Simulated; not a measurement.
# C₃H₃FOSe: a spread of methods and bases, part 2 of 2

Gaussian basis; the settings change from run to run. Earlier steps stand in the parts before.

### 7 PBE-QIDH/cc-pVTZ

This run has multiplicity 3, high accuracy.

Contents of in.yaml:

```yaml
crystal:
  periodic: [false, false, false]
  atoms:
    - {symbol: O, position_ang: [1.442989, -1.007837, -0.227150]}
    - {symbol: C, position_ang: [0.480296, -0.104505, -0.506207]}
    - {symbol: F, position_ang: [0.405797, 0.095029, -1.851796]}
    - {symbol: C, position_ang: [-0.829619, -0.384635, 0.161811]}
    - {symbol: C, position_ang: [-1.008483, 0.694202, 0.914702]}
    - {symbol: Se, position_ang: [0.551338, 1.704310, 0.485339]}
    - {symbol: H, position_ang: [2.272004, -0.732469, -0.635146]}
    - {symbol: H, position_ang: [-1.428596, -1.278965, 0.040305]}
    - {symbol: H, position_ang: [-1.797325, 0.968568, 1.601042]}
basis:
  gaussian: {orbitals: cc-pVTZ}
magnetization: {spin_polarized: true, initial_magnetization: 2}
hamiltonian: {xc: {name: PBE-QIDH}}
accuracy: high
output: {forces: true}
```

Run with:

```console
dft run in.yaml --threads 4 --pin off --events-out ev --progress --plain --max-ram 10444MiB
```

The program printed (excerpt; [...] marks lines left out):

```text
Functional definition: PBE-QIDH
  name "PBE-QIDH"
  cite "Brémond, Sancho-García, Pérez-Jiménez & Adamo, J. Chem. Phys. 141, 031101 (2014) doi:10.1063/1.4890314"
  cite "Perdew, Burke & Ernzerhof, Phys. Rev. Lett. 77, 3865 (1996) doi:10.1103/PhysRevLett.77.3865"
[...]
4103 factors; integrals over basis functions are off by at most 4.6e-9 eV
[...]
mean field -73234.47767976 eV, -2691.3174146192 hartree, gradient 2.4e-8 eV, S^2 2.054493; 3 other end points of the search recorded, 0 dependent functions left out
14 core orbitals not correlated: weight in the atoms' cores, before any rotation towards them, 1.000 or more for the frozen orbitals, at most 0.000 for the correlated occupied ones
reference -73234.47768082 eV, -2691.3174146581 hartree; 23, 21 occupied and 198, 200 virtual orbitals, 4103 factors
second order -35.41207236 eV of doubles, -0.00000000 eV of singles
[...]
Total energy: -73246.28170493 eV, -2691.7512045434 hartree
Atom 0 at     1.442989    -1.007837    -0.227150 Å, force     0.451735    -0.302735    -0.070508 eV/Å
Atom 1 at     0.480296    -0.104505    -0.506207 Å, force    -0.550021    -1.504679    -0.713872 eV/Å
Atom 2 at     0.405797     0.095029    -1.851796 Å, force    -0.090636    -0.080976    -0.125597 eV/Å
Atom 3 at    -0.829619    -0.384635     0.161811 Å, force     0.410547    -0.465307    -0.505512 eV/Å
Atom 4 at    -1.008483     0.694202     0.914702 Å, force    -0.840851    -0.113918     0.424897 eV/Å
Atom 5 at     0.551338     1.704310     0.485339 Å, force     0.918170     2.325904     0.811307 eV/Å
Atom 6 at     2.272004    -0.732469    -0.635146 Å, force    -0.284376     0.057312     0.150343 eV/Å
Atom 7 at    -1.428596    -1.278965     0.040305 Å, force    -0.008041     0.161821     0.065779 eV/Å
Atom 8 at    -1.797325     0.968568     1.601042 Å, force    -0.006527    -0.077423    -0.036838 eV/Å
Dipole moment:    -0.106569    -0.151466     0.130439 e Å
```

Wall time 55 s (4 threads of AMD EPYC 9R45, shared host); peak memory 2.4 GiB.

Largest force 2.629 eV/Å, dipole 1.09 D, ⟨S²⟩ 2.054.

### 8 SVWN5/cc-pVDZ

Set apart from the defaults: charge -1, multiplicity 2, density fitting with cc-pVTZ-jkfit, a grid of angular degree 11.

in.yaml: that of step 7 with these lines changed.

```diff
@@ -13,6 +13,5 @@
 basis:
-  gaussian: {orbitals: cc-pVTZ}
-magnetization: {spin_polarized: true, initial_magnetization: 2}
-hamiltonian: {xc: {name: PBE-QIDH}}
-accuracy: high
-output: {forces: true}
+  gaussian: {orbitals: cc-pVDZ, fitting: {mean_field: cc-pVTZ-jkfit}, final_grid: {core_spheres: 5, valence_spheres: 4, degree: 11}}
+total_charge: -1
+magnetization: {spin_polarized: true, initial_magnetization: 1}
+hamiltonian: {xc: {name: SVWN5}}
```

Same command.

The program printed:

```text
Functional definition: SVWN5
  name "SVWN5"
  cite "Dirac, Proc. Camb. Phil. Soc. 26, 376 (1930) doi:10.1017/S0305004100016108"
  cite "Slater, Phys. Rev. 81, 385 (1951) doi:10.1103/PhysRev.81.385"
  cite "Vosko, Wilk & Nusair, Can. J. Phys. 58, 1200 (1980) doi:10.1139/p80-159"
  exchange = slater_x
  correlation = vwn5_c
692 factors; integrals over basis functions are off by at most 1.6e-1 eV
mean field evaluation 1: about -73105.4467 eV, gradient 4.8e1 eV
mean field evaluation 2: about -73005.8667 eV, gradient 1.3e2 eV
mean field evaluation 4: about -73114.0313 eV, gradient 2.5e1 eV
mean field evaluation 8: about -73117.0359 eV, gradient 7.1e-1 eV
mean field evaluation 16: about -73117.0637 eV, gradient 3.7e-3 eV
mean field evaluation 32: about -73117.0637 eV, gradient 1.2e-5 eV
mean field -73117.06371112 eV, -2687.0025308579 hartree, gradient 1.2e-5 eV, S^2 0.751144; 4 other end points of the search recorded, 0 dependent functions left out
reference -73117.06372325 eV, -2687.0025313037 hartree; 37, 36 occupied and 75, 76 virtual orbitals, 692 factors
Total energy: -73117.06372325 eV, -2687.0025313037 hartree
```

It took 0.55 s on 4 threads of AMD EPYC 9R45, shared host; peak memory 0.53 GiB.

⟨S²⟩ 0.751.

### 9 LC-wPBE/def2-SVP

Set apart from the defaults: charge +1, multiplicity 2, restricted open-shell orbitals, coordinates scaled by 0.92, a grid of angular degree 23, finite nuclei, the search for lower states set to light.

Contents of in.yaml:

```yaml
crystal:
  periodic: [false, false, false]
  atoms:
    - {symbol: O, position_ang: [1.327549, -0.927210, -0.208978]}
    - {symbol: C, position_ang: [0.441873, -0.096144, -0.465711]}
    - {symbol: F, position_ang: [0.373334, 0.087427, -1.703652]}
    - {symbol: C, position_ang: [-0.763250, -0.353864, 0.148866]}
    - {symbol: C, position_ang: [-0.927805, 0.638666, 0.841526]}
    - {symbol: Se, position_ang: [0.507231, 1.567965, 0.446512]}
    - {symbol: H, position_ang: [2.090244, -0.673871, -0.584335]}
    - {symbol: H, position_ang: [-1.314309, -1.176648, 0.037081]}
    - {symbol: H, position_ang: [-1.653539, 0.891083, 1.472959]}
basis:
  gaussian: {orbitals: def2-SVP, final_grid: {core_spheres: 8, valence_spheres: 7, degree: 23}, nuclear_model: gaussian}
total_charge: 1
magnetization: {spin_polarized: false, initial_magnetization: 1}
hamiltonian: {xc: {name: LC-wPBE}}
scf: {lower_state_search: light}
output: {forces: true}
```

Same command.

The program printed (excerpt; [...] marks lines left out):

```text
Functional definition: LC-wPBE
  name "LC-wPBE"
  cite "Vydrov & Scuseria, J. Chem. Phys. 125, 234109 (2006) doi:10.1063/1.2409292"
  cite "Heyd & Scuseria, J. Chem. Phys. 120, 7274 (2004) doi:10.1063/1.1668634"
  cite "Ernzerhof & Perdew, J. Chem. Phys. 109, 3313 (1998) doi:10.1063/1.476928"
  cite "Perdew, Burke & Ernzerhof, Phys. Rev. Lett. 77, 3865 (1996) doi:10.1103/PhysRevLett.77.3865"
  parent pbe
[...]
1285 factors; their error is unknown
343 factors; integrals over basis functions are off by at most 1.0e-5 eV
[...]
mean field -73232.49276145 eV, -2691.2444702168 hartree, gradient 5.4e-5 eV, S^2 0.750000; 0 other end points of the search recorded, 0 dependent functions left out
[...]
reference -73232.49276145 eV, -2691.2444702169 hartree; 36, 35 occupied and 81, 82 virtual orbitals, 1285 factors
Total energy: -73232.49276145 eV, -2691.2444702169 hartree
Atom 0 at     1.327549    -0.927210    -0.208978 Å, force     0.236926    -5.301761     4.489675 eV/Å
Atom 1 at     0.441873    -0.096144    -0.465711 Å, force     0.888757     0.133286    -1.194063 eV/Å
Atom 2 at     0.373334     0.087427    -1.703652 Å, force    -0.785601     1.616754    -5.892362 eV/Å
Atom 3 at    -0.763250    -0.353864     0.148866 Å, force    -0.870218    -5.212586    -2.665019 eV/Å
Atom 4 at    -0.927805     0.638666     0.841526 Å, force    -1.299068     5.834173     4.248263 eV/Å
Atom 5 at     0.507231     1.567965     0.446512 Å, force     2.554441     4.587393     0.970929 eV/Å
Atom 6 at     2.090244    -0.673871    -0.584335 Å, force     5.293247     0.949494    -2.409377 eV/Å
Atom 7 at    -1.314309    -1.176648     0.037081 Å, force    -2.579322    -3.827619    -0.556676 eV/Å
Atom 8 at    -1.653539     0.891083     1.472959 Å, force    -3.439162     1.220867     3.008630 eV/Å
Dipole moment:    -0.103755     0.025000     0.240149 e Å
```

Run time: 0.85 s. Hardware: 4 threads of AMD EPYC 9R45, shared host; peak memory 0.53 GiB.

Largest force 7.333 eV/Å.

### 10 r2SCANh/cc-pVDZ

Set apart from the defaults: D3(BJ) dispersion, high accuracy.

Contents of in.yaml:

```yaml
crystal:
  periodic: [false, false, false]
  atoms:
    - {symbol: O, position_ang: [1.442989, -1.007837, -0.227150]}
    - {symbol: C, position_ang: [0.480296, -0.104505, -0.506207]}
    - {symbol: F, position_ang: [0.405797, 0.095029, -1.851796]}
    - {symbol: C, position_ang: [-0.829619, -0.384635, 0.161811]}
    - {symbol: C, position_ang: [-1.008483, 0.694202, 0.914702]}
    - {symbol: Se, position_ang: [0.551338, 1.704310, 0.485339]}
    - {symbol: H, position_ang: [2.272004, -0.732469, -0.635146]}
    - {symbol: H, position_ang: [-1.428596, -1.278965, 0.040305]}
    - {symbol: H, position_ang: [-1.797325, 0.968568, 1.601042]}
basis:
  gaussian: {orbitals: cc-pVDZ}
hamiltonian: {xc: {name: r2SCANh}, dispersion: d3bj}
accuracy: high
output: {forces: true}
```

Launched as before.

The program printed (excerpt; [...] marks lines left out):

```text
Warning: the engine holds no damping parameters fitted to this dispersion correction and functional, so the run takes those fitted to r2scanh beside the three-body term, which d3bj leaves out (hamiltonian.dispersion, under Limitations)
Functional definition: r2SCANh
  name "r2SCANh"
  cite "Bursch, Neugebauer, Ehlert & Grimme, J. Chem. Phys. 156, 134105 (2022) doi:10.1063/5.0086040"
  cite "Furness, Kaplan, Ning, Perdew & Sun, J. Phys. Chem. Lett. 11, 8208 (2020) doi:10.1021/acs.jpclett.0c02405"
  cite "Furness, Kaplan, Ning, Perdew & Sun, J. Phys. Chem. Lett. 11, 9248 (2020) doi:10.1021/acs.jpclett.0c03077"
  parent r2scan
[...]
2553 factors; integrals over basis functions are off by at most 4.6e-9 eV
[...]
mean field -73266.64104860 eV, -2692.4993966231 hartree, gradient 5.4e-8 eV, S^2 0.000000; 0 other end points of the search recorded, 0 dependent functions left out
[...]
reference -73266.64104918 eV, -2692.4993966442 hartree; 36, 36 occupied and 76, 76 virtual orbitals, 2553 factors
Total energy: -73266.70289953 eV, -2692.5016696028 hartree
Atom 0 at     1.442989    -1.007837    -0.227150 Å, force    -0.120956    -0.240507     0.236457 eV/Å
Atom 1 at     0.480296    -0.104505    -0.506207 Å, force     0.054001    -0.220016    -0.032529 eV/Å
Atom 2 at     0.405797     0.095029    -1.851796 Å, force    -0.007287     0.068695    -0.286890 eV/Å
Atom 3 at    -0.829619    -0.384635     0.161811 Å, force     0.118589    -0.405294    -0.276614 eV/Å
Atom 4 at    -1.008483     0.694202     0.914702 Å, force     0.060687     0.364960     0.174408 eV/Å
Atom 5 at     0.551338     1.704310     0.485339 Å, force     0.155223     0.437083     0.155630 eV/Å
Atom 6 at     2.272004    -0.732469    -0.635146 Å, force     0.129807     0.136952    -0.141791 eV/Å
Atom 7 at    -1.428596    -1.278965     0.040305 Å, force    -0.159661    -0.238311    -0.034104 eV/Å
Atom 8 at    -1.797325     0.968568     1.601042 Å, force    -0.230402     0.096439     0.205434 eV/Å
Dipole moment:     0.044785    -0.149430     0.062750 e Å
```

Run time: 3.8 s. Hardware: 4 threads of AMD EPYC 9R45, shared host; peak memory 0.63 GiB.

Largest force 0.505 eV/Å, dipole 0.81 D.

### 11 The runs in one table

| level | charge | multiplicity | geometry | functions | energy (eV) | time |
| --- | --- | --- | --- | --- | --- | --- |
| r2SCANh/6-31G* | 0 | 1 | shaken | 116 | -73251.652 | 2.5 s |
| B3LYP5/def2-SVPD | 0 | 1 | shaken | 171 | -73243.661 | 1.2 s |
| r2SCAN/def2-SVP | 0 | 1 | relaxed | 117 | -73253.575 | 1.4 s |
| PBE-QIDH/aug-cc-pVTZ | 0 | 1 | relaxed | 358 | -73249.883 | 17 s |
| PBE-QIDH/cc-pVTZ-DK | 0 | 1 | relaxed | 235 | -74023.069 | 2.5 s |
| PBE-QIDH/cc-pVTZ | 0 | 3 | relaxed | 235 | -73246.282 | 55 s |
| SVWN5/cc-pVDZ | -1 | 2 | relaxed | 112 | -73117.064 | 0.55 s |
| LC-wPBE/def2-SVP | 1 | 2 | scaled | 117 | -73232.493 | 0.85 s |
| r2SCANh/cc-pVDZ | 0 | 1 | relaxed | 112 | -73266.703 | 3.8 s |

### 12 Outcome

This closing draws on all 2 parts.

```
                                         quantity                   value
                                             runs                       9
                                         quickest   SVWN5/cc-pVDZ, 0.55 s
                                          slowest  PBE-QIDH/cc-pVTZ, 55 s
spread of total energies, same state and geometry                773.2 eV
                  dipole, same state and geometry          0.79 to 0.81 D
```

In words: Run time spans a factor of 99, from SVWN5/cc-pVDZ to PBE-QIDH/cc-pVTZ. The jobs differ in tasks and options as well as level. The totals spread over 773 eV; they can't be compared across methods or bases. Some of these runs are scalar-relativistic and others not, which shifts the totals of all-electron atoms past neon by several eV an atom and more; core potentials, where a basis has them, take the core out of the total altogether. At the PBE0-D4/def2-TZVP geometry and in the same state, the sound runs without point charges leave forces up to 0.50 eV/Å (r2SCANh/cc-pVDZ), against 29.7 eV/Å where the atoms were moved.
